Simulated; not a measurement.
# LaOF: the cost of one run

Computed with an electronic-structure code (DFT PBE, scalar-relativistic, plane waves, PAW, unless a step's input says otherwise).

### 1 The system as given

It takes space group R-3m (No. 166, trigonal). The conventional cell has a = 4.051 Å, b = 4.051 Å, c = 20.212 Å, α = 90.00°, β = 90.00°, γ = 120.00°. La (site symmetry 3m) is surrounded by 4 F at 2.42 to 2.43 Å and 4 O at 2.59 Å. Around O (site symmetry 3m) lie 4 La at 2.59 Å. F (site symmetry 3m) has 4 La at 2.42 to 2.43 Å as nearest neighbours.

Structure file:

```
La O F
1.0
    -2.02550    3.50827    0.00000
    -4.05100    0.00000    0.00000
    -2.02550    1.16942    6.73733
La O F
2 2 2
Cartesian
  -6.0765 3.5083 4.8913
  -2.0255 1.1694 1.8460
  -4.0510 2.3388 0.7411
  -4.0510 2.3388 5.9962
  -6.0765 3.5083 2.4659
  -2.0255 1.1694 4.2715
```

The structure comes from the Crystallography Open Database.

### 2 Ground state at the listed geometry

File input.yaml:

```yaml
crystal:
  lattice:
    - [-2.0255, 3.5082689107, 0.0]
    - [-4.051, 0.0, 0.0]
    - [-2.0255, 1.1694229702, 6.7373333333]
  atoms:
    - { symbol: La, position: [0.758, 0.758, 0.726] }
    - { symbol: La, position: [0.242, 0.242, 0.274] }
    - { symbol: O, position: [0.63, 0.63, 0.11] }
    - { symbol: O, position: [0.37, 0.37, 0.89] }
    - { symbol: F, position: [0.878, 0.878, 0.366] }
    - { symbol: F, position: [0.122, 0.122, 0.634] }
basis:
  ecutwfc: 420
  fft_grid_basis: typed
kpoints:
  mp_grid: { grid: [9, 9, 8] }
hamiltonian:
  xc: pbe
  pseudopotentials: { kind: paw }
scf:
  occupations: { method: gaussian, width: 0.05 }
output:
  forces: true
  stress: true
  eigenvalues: true
  bader: true
  write_density: true
  volumetric_format: npy
  elf: true
```

Run with:

```sh
> dft run input.yaml --threads 2 --pin off --max-ram 4096MiB --backend cpu --events-out ev --progress --plain --runs-dir out
```

**Question.** How long does this run take on 2 threads of Arm Neoverse N1, shared host, and how much memory does it need?

About 62 s, with a peak of 0.64 GiB.
